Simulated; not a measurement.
# Sc5Te: properties of a relaxed candidate, part 3 of 4

Aim: for this structure of Sc5Te, see whether it has a gap, which orbitals make up the states near it and how charge is shared, tighten the relaxation, test it by its phonons and repeat the electronic structure at other levels of theory.

DFT PBE, scalar-relativistic, plane waves, PAW. The steps go on from the part before.

**4. A run with other settings**

The input, input.yaml:

```yaml
crystal:
  lattice:
    - [3.786800736, 0.0, 0.0]
    - [0.0, 3.786800736, 0.0]
    - [0.0, 0.0, 10.042133452]
  atoms:
    - { symbol: Sc, position: [0.5, 0.5, 0.3329780522], spin: 1.0 }
    - { symbol: Sc, position: [0.5, 0.5, 0.6670219478], spin: -2.0 }
    - { symbol: Sc, position: [0.0, 0.0, 0.1576156147], spin: -0.5 }
    - { symbol: Sc, position: [0.0, 0.0, 0.8423843853], spin: -0.5 }
    - { symbol: Sc, position: [0.0, 0.0, 0.5], spin: -1.0 }
    - { symbol: Te, position: [0.5, 0.5, 0.0], spin: -1.0 }
basis:
  ecutwfc: 420
kpoints:
  mp_grid: { grid: [10, 10, 4] }
hamiltonian:
  xc: pbe
scf:
  occupations: { method: fermi_dirac, width: 0.15 }
output:
  forces: true
  eigenvalues: true
  stress: true
relax:
  adjacent_minimum: "off"
  f_tol: 0.005
  max_steps: 60
  cell: { stress_tol: 0.01 }
  max_displacement: 0.1
magnetization:
  spin_polarized: true
```

The run is started by

```console
> dft run input.yaml --threads 1 --pin off --max-ram 2560MiB --backend cpu --events-out ev --progress --plain --runs-dir out
```

Output:

```text
Warning: where an SCF of this run starts from atoms to list the orders of its open shells, Sc (site 1, from 0) starts with -1.00 μB on its 3d shell, in the place of the -2.00 μB that the deck gives it: its open shells can hold no more by Hund's first rule. To start from spheres of the given moment, type scf.initial_density.shell_occupations: []
Warning: RAYON_NUM_THREADS=1 ignored (pool sized by the plan → 1); use --threads N
band count auto-derived: 49 (N_el = 71.0; filled up to band 36; 47 by the electrons, moments and atoms)
Engine: dft, aarch64-unknown-linux-gnu
Pseudopotentials: kind: paw
Pseudopotential: Sc, paw, valence charge 11, recommended cutoff 420 eV (normal), Sc.paw
Pseudopotential: Te, paw, valence charge 16, recommended cutoff 420 eV (normal), Te.paw
Functional definition: PBE
  parameter kappa = 0.804
  parameter beta = 0.06672455060314922
  exchange = pbe_x(kappa = kappa, mu = beta*pi^2/3)
  correlation = pbe_c(beta = beta)
Crystal: 6 atoms, lattice volume = 144.003 Å³
Basis set: ecut = 420 eV, 2777 PW (Γ), exchange–correlation on 54×54×144 points (8 copies of the dense FFT grid, shifted against one another)
Bands: 49, of which v1, the nominal top of the filled ones, is band 36 counted from 1 (35 counted from 0)
Symmetry: 8 space group operations
Space group: P4mm (ITA 99), of the structure as read, at distance tolerance 5.2e-5 Å
Magnetic group: BNS 99.163 (UNI 823), of the structure as read, at distance tolerance 5.2e-5 Å
k-points: 63 of 400 (time reversal used)
Non-local potential: Sc, projectors of the file, l = 0: 3, l = 1: 2, l = 2: 3, l = 3: 1
Non-local potential: Te, projectors of the file, l = 0: 2, l = 1: 2, l = 2: 2, l = 3: 2
PAW form: soft (Blöchl's): semilocal exchange-correlation on the pseudo side does not see the compensation charge
PAW one-centre angular grid: Sc, 590 points (default); XC on 64 Gauss nodes
PAW one-centre angular grid: Te, 590 points (default); XC on 64 Gauss nodes
Initial density: superposition of atomic densities (chi_scale 0.1, normalization cell, long waves kept (reshape's long-wave potential 0.79 eV rms))
Starting moments: Σ|m| = 6 μB on 6 of 6 sites
Initial wavefunctions: pseudopotential atomic-orbital guess
Functional: x = pbe(κ = 0.804, μ = 0.2195149727645171), c = pbe(β = 0.06672455060314922)
SCF iter   1: F=—  HF=-17667.696185 eV  |F-HF|=—  |Δ(HF+E_count)|=         —  Δρ=4.38e-2 (↑3.81e-2 ↓4.38e-2)  dr2=1.24e2  dr2_m=3.82e-1  M=-1.307 μB ∫|m|=2.410 μB  β_m=0.30  ethr=3.10e-3  ⟨swp⟩=5.4  Hψ=24419  notcnv=0
Mixer restart at iter 1: flushing history
preconditioner: auto → Kerker (q_TF=auto, 2.425 Å⁻¹)  [metal: Δε(μ)=0.002 eV  Ē_g=4.438 eV  σ=0.150 eV  W_gap=0.00  n_scr=30 (ndim 8)  ℏωp=14.2 eV  f_vac=0.000  D(μ)=7.55/eV (n_scr^D=72)]
spin=Collinear: Kerker preconditioning applied to the charge; magnetization (m = ρ↑ − ρ↓) channel mixes plain (no charge-response kernel on spin).
SCF iter   2: F=—  HF=-17666.929284 eV  |F-HF|=—  |Δ(HF+E_count)|=   7.67e-1  Δρ=3.32e-2 (↑2.90e-2 ↓3.32e-2)  dr2=8.39e1  dr2_m=2.48e-1  M=-1.245 μB ∫|m|=2.202 μB  β_m=0.65  ethr=3.10e-3  ⟨swp⟩=3.1  Hψ=10694  notcnv=0
SCF iter   3: F=—  HF=-17659.365353 eV  |F-HF|=—  |Δ(HF+E_count)|=    7.56e0  Δρ=1.67e-2 (↑1.52e-2 ↓1.67e-2)  dr2=3.64e0  dr2_m=1.29e-2  M=-0.606 μB ∫|m|=0.974 μB  β_m=0.78  ethr=3.10e-3  ⟨swp⟩=7.4  Hψ=20922  notcnv=0  defer=4
SCF iter   4: F=—  HF=-17661.125261 eV  |F-HF|=—  |Δ(HF+E_count)|=    1.76e0  Δρ=6.53e-3 (↑5.97e-3 ↓6.53e-3)  dr2=2.88e-1  dr2_m=9.83e-3  M=-0.485 μB ∫|m|=0.779 μB  β_m=0.81  ethr=3.10e-3  ⟨swp⟩=5.6  Hψ=13425  notcnv=0  defer=6
SCF iter   5: F=—  HF=-17661.334904 eV  |F-HF|=—  |Δ(HF+E_count)|=         —  Δρ=3.22e-3 (↑3.22e-3 ↓3.10e-3)  dr2=1.02e-1  dr2_m=7.51e-3  M=-0.262 μB ∫|m|=0.407 μB  β_m=0.81  ethr=4.06e-4  ⟨swp⟩=4.3  Hψ=12679  notcnv=0  defer=9
SCF iter   6: F=—  HF=-17661.354613 eV  |F-HF|=—  |Δ(HF+E_count)|=   1.97e-2  Δρ=1.52e-3 (↑1.52e-3 ↓1.35e-3)  dr2=2.23e-2  dr2_m=1.52e-3  M=-0.171 μB ∫|m|=0.255 μB  β_m=0.91  ethr=1.44e-4  ⟨swp⟩=1.6  Hψ=6669  notcnv=0  defer=1
SCF iter   7: F=—  HF=-17661.358335 eV  |F-HF|=—  |Δ(HF+E_count)|=   3.72e-3  Δρ=5.00e-4 (↑4.61e-4 ↓5.00e-4)  dr2=1.74e-3  dr2_m=1.91e-4  M=-0.078 μB ∫|m|=0.105 μB  β_m=0.95  ethr=3.14e-5  ⟨swp⟩=2.1  Hψ=7713  notcnv=0  defer=1
SCF iter   8: F=—  HF=-17661.359230 eV  |F-HF|=—  |Δ(HF+E_count)|=   8.95e-4  Δρ=2.22e-4 (↑2.22e-4 ↓2.01e-4)  dr2=5.82e-5  dr2_m=5.06e-5  M=-0.040 μB ∫|m|=0.051 μB  β_m=0.98  ethr=2.44e-6  ⟨swp⟩=2.0  Hψ=7928  notcnv=0  defer=1
SCF iter   9: F=—  HF=-17661.359343 eV  |F-HF|=—  |Δ(HF+E_count)|=   1.13e-4  Δρ=1.04e-4 (↑7.82e-5 ↓1.04e-4)  dr2=4.34e-5  dr2_m=7.95e-6  M=-0.018 μB ∫|m|=0.022 μB  β_m=0.98  ethr=8.20e-8  ⟨swp⟩=2.4  Hψ=11607  notcnv=0
[... 11 lines left out ...]
WARN: the starting moments were not kept: the SCF closed with an absolute magnetisation of 2.3e-5 μB, where they sum to 6 μB in size (6 sites). That is at most 0.1 of that sum. Measured as dr2_m measures the in/out step, that magnetisation stands 2.8e-11 eV from none, at or under the dr2_threshold of 1.0e-7 eV: it is no larger than a step whose dr2_m would equal this threshold. The system may hold no moment; this SCF shows only that its start led to no more than that. To try another start: raise the starting moments (crystal.atoms[].spin, magnetization.per_species, magnetization.initial_magnetization, or on a non-collinear deck that types none of these the spinor_matrix: blocks that start its atoms; where the total moment is fixed, keep their sum and leave initial_magnetization as it is; typed ones take the place of any that the run laid by itself, positive ones on a crystal's lanthanoids without a Hubbard term where scf.initial_density.shell_occupations: [] is typed) or, if the notice of its spin-set hold's release reads "site moments contracting" or "site moments show no strong build", lengthen the hold (scf.mixing.spin_hold: { on: { confirm: 4 } }). Each may lead to a state that holds a moment. A second SCF, from the converged charge density, with the starting moments and any scf.initial_density.shell_occupations laid on it anew, would have followed, and was not run: the deck does not ask for one (magnetization.retry_lost_moments is false, the default). To let it run, set magnetization.retry_lost_moments: true and run the deck again, where that key's refused combinations let it; where memory then withholds it, that run's warning says so.
SCF 1 converged in 18 iterations: F = -17661.359371 eV  dr2 = 3.05e-11
relax step   1: F+E_penalty+E_count = -17661.35937057 eV  Δ(F+E_penalty+E_count) = +0.000e0 eV  max|allowed force component| = 2.085e-2 eV/Å  Δτ_max = 0.0000 Å  P = +0.173 GPa  Ω = 144.003 Å³  (18 SCF iters, dr2 threshold 1.00e-7 eV, accepted)
Crystal: 6 atoms, lattice volume = 144.631 Å³
Initial density: handed on by an earlier stage of this run
Starting moments: Σ|m| = 6 μB on 6 of 6 sites; this step starts from the density that it was given
Initial wavefunctions: those handed on with the density
[... 2 lines left out ...]
preconditioner: auto → Kerker (q_TF=auto, 1.835 Å⁻¹)  [metal: Δε(μ)=0.001 eV  Ē_g=4.572 eV  σ=0.150 eV  W_gap=0.00  n_scr=16 (ndim 8)  ℏωp=14.1 eV  f_vac=0.000  D(μ)=8.71/eV (n_scr^D=74)]
spin=Collinear: Kerker preconditioning applied to the charge; magnetization (m = ρ↑ − ρ↓) channel mixes plain (no charge-response kernel on spin).
[... 1 line left out ...]
SCF iter   3: F=—  HF=-17661.359558 eV  |F-HF|=—  |Δ(HF+E_count)|=   5.07e-4  Δρ=1.08e-4 (↑1.08e-4 ↓1.07e-4)  dr2=1.58e-4  dr2_m=2.32e-6  M=0.002 μB ∫|m|=0.002 μB  β_m=0.80  ethr=5.14e-6  ⟨swp⟩=2.0  Hψ=7566  notcnv=0
SCF iter   4: F=—  HF=-17661.359832 eV  |F-HF|=—  |Δ(HF+E_count)|=   2.73e-4  Δρ=4.78e-5 (↑4.59e-5 ↓4.78e-5)  dr2=8.21e-5  dr2_m=1.21e-7  M=0.002 μB ∫|m|=0.002 μB  β_m=0.90  ethr=2.22e-7  ⟨swp⟩=2.0  Hψ=7969  notcnv=0
SCF iter   5: F=—  HF=-17661.359857 eV  |F-HF|=—  |Δ(HF+E_count)|=   2.49e-5  Δρ=1.71e-5 (↑1.71e-5 ↓1.47e-5)  dr2=8.31e-7  dr2_m=7.85e-8  M=0.001 μB ∫|m|=0.001 μB  β_m=0.87  ethr=1.16e-7  ⟨swp⟩=2.0  Hψ=7998  notcnv=0
SCF iter   6: F=—  HF=-17661.359859 eV  |F-HF|=—  |Δ(HF+E_count)|=   2.26e-6  Δρ=6.12e-6 (↑6.12e-6 ↓5.46e-6)  dr2=9.76e-7  dr2_m=1.29e-8  M=0.001 μB ∫|m|=0.001 μB  β_m=0.93  ethr=1.17e-9  ⟨swp⟩=2.0  Hψ=11208  notcnv=0
SCF iter   7: F=—  HF=-17661.359859 eV  |F-HF|=—  |Δ(HF+E_count)|=   3.17e-7  Δρ=1.99e-6 (↑1.97e-6 ↓1.99e-6)  dr2=5.69e-9  dr2_m=3.83e-9  M=0.000 μB ∫|m|=0.000 μB  β_m=0.94  ethr=1.17e-9  ⟨swp⟩=2.0  Hψ=7950  notcnv=0
iter 8 did not close the SCF: its close was put off for a magnetic moment that had not settled (scf_convergence_deferred on its scf_iter line)
SCF iter   8: F=-17661.359859 eV  HF=-17661.359859 eV  |F-HF|=1.75e-7  |Δ(HF+E_count)|=   1.80e-8  Δρ=2.11e-6 (↑1.94e-6 ↓2.11e-6)  dr2=1.83e-7  dr2_m=7.04e-10  M=0.000 μB ∫|m|=0.000 μB  β_m=0.97  ethr=8.01e-12  ⟨swp⟩=3.0  Hψ=19937  notcnv=0
iter 9 did not close the SCF: its close was put off until two iterations running show no level that it waits for move by more than its bar (scf_convergence_deferred on its scf_iter line)
SCF iter   9: F=-17661.359859 eV  HF=-17661.359859 eV  |F-HF|=3.53e-10  |Δ(HF+E_count)|=   4.25e-9  Δρ=3.68e-7 (↑3.57e-7 ↓3.68e-7)  dr2=6.32e-10  dr2_m=1.17e-10  M=0.000 μB ∫|m|=0.000 μB  β_m=0.98  ethr=8.01e-12  ⟨swp⟩=1.0  Hψ=14743  notcnv=0
SCF iter  10: F=-17661.359859 eV  HF=-17661.359859 eV  |F-HF|=5.78e-9  |Δ(HF+E_count)|=  7.79e-10  Δρ=3.83e-7 (↑3.74e-7 ↓3.83e-7)  dr2=6.02e-9  dr2_m=6.70e-12  M=0.000 μB ∫|m|=0.000 μB  ethr=1.00e-12  ⟨swp⟩=1.0  Hψ=17490  notcnv=0
the search or the solves at the SCF's close seem to have found levels that the self-consistency loop had missed (the run counts 2). By its estimate they hold 4.62e-11 electrons. The energies and the density leave them out; if the run goes on with those levels, later outputs use occupations computed again with them
the starting moments were not kept: the SCF closed with an absolute magnetisation of 3.3e-5 μB, where they sum to 6 μB in size (6 sites). That is at most 0.1 of that sum. Measured as dr2_m measures the in/out step, that magnetisation stands 4.8e-11 eV from none, at or under the dr2_threshold of 2.8e-7 eV: it is no larger than a step whose dr2_m would equal this threshold.
SCF 2 converged in 10 iterations: F = -17661.359859 eV  dr2 = 6.02e-9
relax step   2: F+E_penalty+E_count = -17661.35985914 eV  Δ(F+E_penalty+E_count) = -4.886e-4 eV  max|allowed force component| = 1.756e-2 eV/Å  Δτ_max = 0.0072 Å  P = -0.086 GPa  Ω = 144.631 Å³  energy of the carried Pulay correction = -9.958e-5 eV  (10 SCF iters, dr2 threshold 2.84e-7 eV, accepted)
Crystal: 6 atoms, lattice volume = 144.453 Å³
```

Run time: 6.8 min. Hardware: 1 thread of Arm Neoverse V1, shared host.

**5. Diagnosis**

The run was stopped at its time limit. It gives no final result.

The size of the job: 6 atoms, 49 bands, 2 geometry steps done, 28 SCF cycles over all loops.

Remedy: restart with a longer limit.

**6. Phonons on a q mesh**

The input, input.yaml:

```yaml
crystal:
  lattice:
    - [3.7843538063, 0.0, 0.0]
    - [0.0, 3.7843538063, 0.0]
    - [0.0, 0.0, 10.0839125654]
  atoms:
    - { symbol: Sc, position: [0.5, 0.5, 0.3325842085] }
    - { symbol: Sc, position: [0.5, 0.5, 0.6674157915] }
    - { symbol: Sc, position: [0.0, 0.0, 0.1571362632] }
    - { symbol: Sc, position: [0.0, 0.0, 0.8428637368] }
    - { symbol: Sc, position: [0.0, 0.0, 0.5] }
    - { symbol: Te, position: [0.5, 0.5, 0.0] }
basis:
  ecutwfc: 420
kpoints:
  mp_grid: { grid: [10, 10, 4] }
hamiltonian:
  xc: pbe
scf:
  occupations: { method: fermi_dirac, width: 0.15 }
output:
  eigenvalues: true
phonons:
  method: dfpt
  eigenvectors: true
  qmesh: [2, 2, 1]
  temperatures: { t_max: 1000, t_step: 100 }
  qpath:
    path:
      - [[0.0, 0.0, 0.0], [0.0, 0.5, 0.0], [0.5, 0.5, 0.0], [0.0, 0.0, 0.0], [0.0, 0.0, 0.5], [0.0, 0.5, 0.5], [0.5, 0.5, 0.5], [0.0, 0.0, 0.5]]
      - [[0.0, 0.5, 0.0], [0.0, 0.5, 0.5]]
      - [[0.5, 0.5, 0.0], [0.5, 0.5, 0.5]]
    npoints: 8
```

The run is started by

```console
> dft run input.yaml --threads 1 --pin off --max-ram 2560MiB --backend cpu --events-out ev --progress --plain --runs-dir out
```

Output:

```text
Warning: RAYON_NUM_THREADS=1 ignored (pool sized by the plan → 1); use --threads N
band count auto-derived: 45 (N_el = 71.0; filled up to band 36; 43 by the electrons, moments and atoms)
[... 9 set-up lines as earlier in the session ...]
Crystal: 6 atoms, lattice volume = 144.415 Å³
Basis set: ecut = 420 eV, 2769 PW (Γ), exchange–correlation on 54×54×144 points (8 copies of the dense FFT grid, shifted against one another)
Bands: 45, of which v1, the nominal top of the filled ones, is band 36 counted from 1 (35 counted from 0)
[... 1 set-up line as earlier in the session ...]
k-points: 63 of 400
[... 8 set-up lines as earlier in the session ...]
SCF iter   1: F=—  HF=-17661.364367 eV  |F-HF|=—  |Δ(HF+E_count)|=         —  Δρ=4.21e-3  dr2=6.49e-2  ethr=1.77e-3  ⟨swp⟩=7.4  Hψ=12175  notcnv=0
preconditioner: auto → Kerker (q_TF=auto, 2.424 Å⁻¹)  [metal: Δε(μ)=0.015 eV  Ē_g=4.129 eV  σ=0.150 eV  W_gap=0.02  n_scr=30 (ndim 8)  ℏωp=14.2 eV  f_vac=0.000  D(μ)=8.54/eV (n_scr^D=74)]
SCF iter   2: F=—  HF=-17661.360479 eV  |F-HF|=—  |Δ(HF+E_count)|=   3.89e-3  Δρ=2.05e-3  dr2=1.10e-2  ethr=9.14e-5  ⟨swp⟩=1.6  Hψ=3426  notcnv=0
SCF iter   3: F=—  HF=-17661.360099 eV  |F-HF|=—  |Δ(HF+E_count)|=   3.80e-4  Δρ=5.99e-4  dr2=7.12e-4  ethr=1.54e-5  ⟨swp⟩=2.0  Hψ=3255  notcnv=0
SCF iter   4: F=—  HF=-17661.360100 eV  |F-HF|=—  |Δ(HF+E_count)|=   4.50e-7  Δρ=2.27e-4  dr2=8.90e-5  ethr=1.00e-6  ⟨swp⟩=2.4  Hψ=4415  notcnv=0
SCF iter   5: F=—  HF=-17661.360093 eV  |F-HF|=—  |Δ(HF+E_count)|=   6.88e-6  Δρ=3.98e-5  dr2=4.18e-6  ethr=1.25e-7  ⟨swp⟩=2.1  Hψ=4835  notcnv=0
SCF iter   6: F=—  HF=-17661.360093 eV  |F-HF|=—  |Δ(HF+E_count)|=   4.84e-8  Δρ=1.26e-5  dr2=3.13e-7  ethr=5.89e-9  ⟨swp⟩=2.7  Hψ=5124  notcnv=0
SCF iter   7: F=—  HF=-17661.360093 eV  |F-HF|=—  |Δ(HF+E_count)|=   3.41e-9  Δρ=2.89e-6  dr2=1.72e-8  ethr=4.40e-10  ⟨swp⟩=2.0  Hψ=4830  notcnv=0
SCF iter   8: F=—  HF=-17661.360093 eV  |F-HF|=—  |Δ(HF+E_count)|=  5.97e-10  Δρ=7.20e-7  dr2=1.88e-9  ethr=2.42e-11  ⟨swp⟩=3.0  Hψ=5554  notcnv=0
SCF iter   9: F=—  HF=-17661.360093 eV  |F-HF|=—  |Δ(HF+E_count)|=  8.37e-11  Δρ=2.33e-7  dr2=2.20e-10  ethr=2.64e-12  ⟨swp⟩=2.6  Hψ=4609  notcnv=0
SCF iter  10: F=—  HF=-17661.360093 eV  |F-HF|=—  |Δ(HF+E_count)|=  1.46e-11  Δρ=5.77e-8  dr2=1.70e-11  ethr=1.00e-12  ⟨swp⟩=1.4  Hψ=2882  notcnv=0
SCF iter  11: F=-17661.360093 eV  HF=-17661.360093 eV  |F-HF|=0.00e0  |Δ(HF+E_count)|=  7.28e-12  Δρ=1.75e-8  dr2=5.46e-13  ethr=1.00e-12  ⟨swp⟩=6.8  Hψ=11606  notcnv=0
SCF 1 converged in 11 iterations: F = -17661.360093 eV  dr2 = 5.46e-13
phonons: the bands overlap, so this run is a metal and interpolates without the dipole-dipole term. If the crystal is really an insulator or semiconductor, its LO-TO splitting is missing
NSCF: frozen V_eff on 63 k-points
NSCF: frozen V_eff on 108 k-points
DFPT response loops at q = (0, 0, 0) (fractional): preconditioner auto → Kerker (q_TF=auto, 2.424 Å⁻¹) (partly filled bands, converged f_vac=0.000); β = 1.00, the filter's whole step (`scf.mixing.beta` (0.50) is not read by the response loops under this deck's `scf.mixing.preconditioner`; to damp them name `kerker` or `kerker_dos`, under which they read `scf.mixing.beta`, and type it under 1.00, their step now; both keys bind the ground state too); Broyden in place of MSR1
NSCF: frozen V_eff on 216 k-points
DFPT response loops at q = (0, -0.5, 0) (fractional): mixed as the last ones told, above
NSCF: frozen V_eff on 216 k-points
DFPT response loops at q = (-0.5, -0.5, 0) (fractional): mixed as the last ones told, above
```

Run time: 41 min. Hardware: 1 thread of Arm Neoverse V1, shared host.

The run hit its time limit, so its numbers aren't used.

**7. Phonons at the zone centre**

input.yaml: that of step 6 with these lines changed.

```diff
@@ -25,9 +25 @@
   eigenvectors: true
-  qmesh: [2, 2, 1]
-  temperatures: { t_max: 1000, t_step: 100 }
-  qpath:
-    path:
-      - [[0.0, 0.0, 0.0], [0.0, 0.5, 0.0], [0.5, 0.5, 0.0], [0.0, 0.0, 0.0], [0.0, 0.0, 0.5], [0.0, 0.5, 0.5], [0.5, 0.5, 0.5], [0.0, 0.0, 0.5]]
-      - [[0.0, 0.5, 0.0], [0.0, 0.5, 0.5]]
-      - [[0.5, 0.5, 0.0], [0.5, 0.5, 0.5]]
-    npoints: 8
```

The run is started by

```console
> dft run input.yaml --threads 1 --pin off --max-ram 2560MiB --backend cpu --events-out ev --progress --plain --runs-dir out
```

Output:

```text
Warning: RAYON_NUM_THREADS=1 ignored (pool sized by the plan → 1); use --threads N
band count auto-derived: 45 (N_el = 71.0; filled up to band 36; 43 by the electrons, moments and atoms)
zone centre: on kpoints.mp_grid the ground state, and the responses unless they are solved on pairs of k-points, stand on 108 of the mesh's 400 k-points, reduced under 4 symmetry operations, with k and −k counted as one. Each operation leaves every solved displacement unchanged or reverses it
[... 9 set-up lines as earlier in the session ...]
Crystal: 6 atoms, lattice volume = 144.415 Å³
Basis set: ecut = 420 eV, 2769 PW (Γ), exchange–correlation on 54×54×144 points (8 copies of the dense FFT grid, shifted against one another)
Bands: 45, of which v1, the nominal top of the filled ones, is band 36 counted from 1 (35 counted from 0)
[... 1 set-up line as earlier in the session ...]
k-points: 108 of 400 (irreducible under 4 space group operations, time reversal used)
[... 8 set-up lines as earlier in the session ...]
SCF iter   1: F=—  HF=-17661.364316 eV  |F-HF|=—  |Δ(HF+E_count)|=         —  Δρ=4.23e-3  dr2=6.75e-2  ethr=1.77e-3  ⟨swp⟩=7.5  Hψ=20948  notcnv=0
preconditioner: auto → Kerker (q_TF=auto, 2.424 Å⁻¹)  [metal: Δε(μ)=0.015 eV  Ē_g=4.129 eV  σ=0.150 eV  W_gap=0.03  n_scr=30 (ndim 8)  ℏωp=14.2 eV  f_vac=0.000  D(μ)=8.54/eV (n_scr^D=74)]
SCF iter   2: F=—  HF=-17661.360462 eV  |F-HF|=—  |Δ(HF+E_count)|=   3.85e-3  Δρ=2.04e-3  dr2=1.04e-2  ethr=9.50e-5  ⟨swp⟩=1.6  Hψ=5857  notcnv=0
SCF iter   3: F=—  HF=-17661.360090 eV  |F-HF|=—  |Δ(HF+E_count)|=   3.73e-4  Δρ=6.14e-4  dr2=6.82e-4  ethr=1.47e-5  ⟨swp⟩=2.0  Hψ=5606  notcnv=0
SCF iter   4: F=—  HF=-17661.360098 eV  |F-HF|=—  |Δ(HF+E_count)|=   8.40e-6  Δρ=2.00e-4  dr2=6.93e-5  ethr=9.61e-7  ⟨swp⟩=2.1  Hψ=8530  notcnv=0
SCF iter   5: F=—  HF=-17661.360090 eV  |F-HF|=—  |Δ(HF+E_count)|=   8.15e-6  Δρ=4.03e-5  dr2=3.22e-6  ethr=9.76e-8  ⟨swp⟩=2.0  Hψ=8482  notcnv=0
SCF iter   6: F=—  HF=-17661.360093 eV  |F-HF|=—  |Δ(HF+E_count)|=   2.94e-6  Δρ=1.22e-5  dr2=2.38e-7  ethr=4.53e-9  ⟨swp⟩=2.3  Hψ=6564  notcnv=0
SCF iter   7: F=—  HF=-17661.360093 eV  |F-HF|=—  |Δ(HF+E_count)|=   3.14e-8  Δρ=2.78e-6  dr2=1.41e-8  ethr=3.35e-10  ⟨swp⟩=2.0  Hψ=8443  notcnv=0
SCF iter   8: F=—  HF=-17661.360093 eV  |F-HF|=—  |Δ(HF+E_count)|=  3.75e-10  Δρ=7.09e-7  dr2=1.27e-9  ethr=1.98e-11  ⟨swp⟩=2.1  Hψ=8623  notcnv=0
SCF iter   9: F=—  HF=-17661.360093 eV  |F-HF|=—  |Δ(HF+E_count)|=  4.73e-11  Δρ=2.13e-7  dr2=1.52e-10  ethr=1.79e-12  ⟨swp⟩=2.6  Hψ=8877  notcnv=0
SCF iter  10: F=—  HF=-17661.360093 eV  |F-HF|=—  |Δ(HF+E_count)|=  7.28e-12  Δρ=5.26e-8  dr2=1.45e-11  ethr=1.00e-12  ⟨swp⟩=1.1  Hψ=4891  notcnv=0
SCF iter  11: F=-17661.360093 eV  HF=-17661.360093 eV  |F-HF|=3.64e-12  |Δ(HF+E_count)|=   1.65e-9  Δρ=1.62e-8  dr2=5.12e-13  ethr=1.00e-12  ⟨swp⟩=7.1  Hψ=19654  notcnv=0
SCF 1 converged in 11 iterations: F = -17661.360093 eV  dr2 = 5.12e-13
DFPT response loops at Γ: preconditioner auto → Kerker (q_TF=auto, 2.424 Å⁻¹) (partly filled bands, converged f_vac=0.000); β = 1.00, the filter's whole step (`scf.mixing.beta` (0.50) is not read by the response loops under this deck's `scf.mixing.preconditioner`; to damp them name `kerker` or `kerker_dos`, under which they read `scf.mixing.beta`, and type it under 1.00, their step now; both keys bind the ground state too); Broyden in place of MSR1
the run's response loops start from zero, take more passes and end by a threshold: the memory limit or budget leaves too little room for the subspace of the ground state's own states beside the solves, or none could be made (phonons.method)
```

It took 14 min on 1 thread of Arm Neoverse V1, shared host.

Time ran out before the run ended; nothing from it is used below.

[end of part 3 of 4]
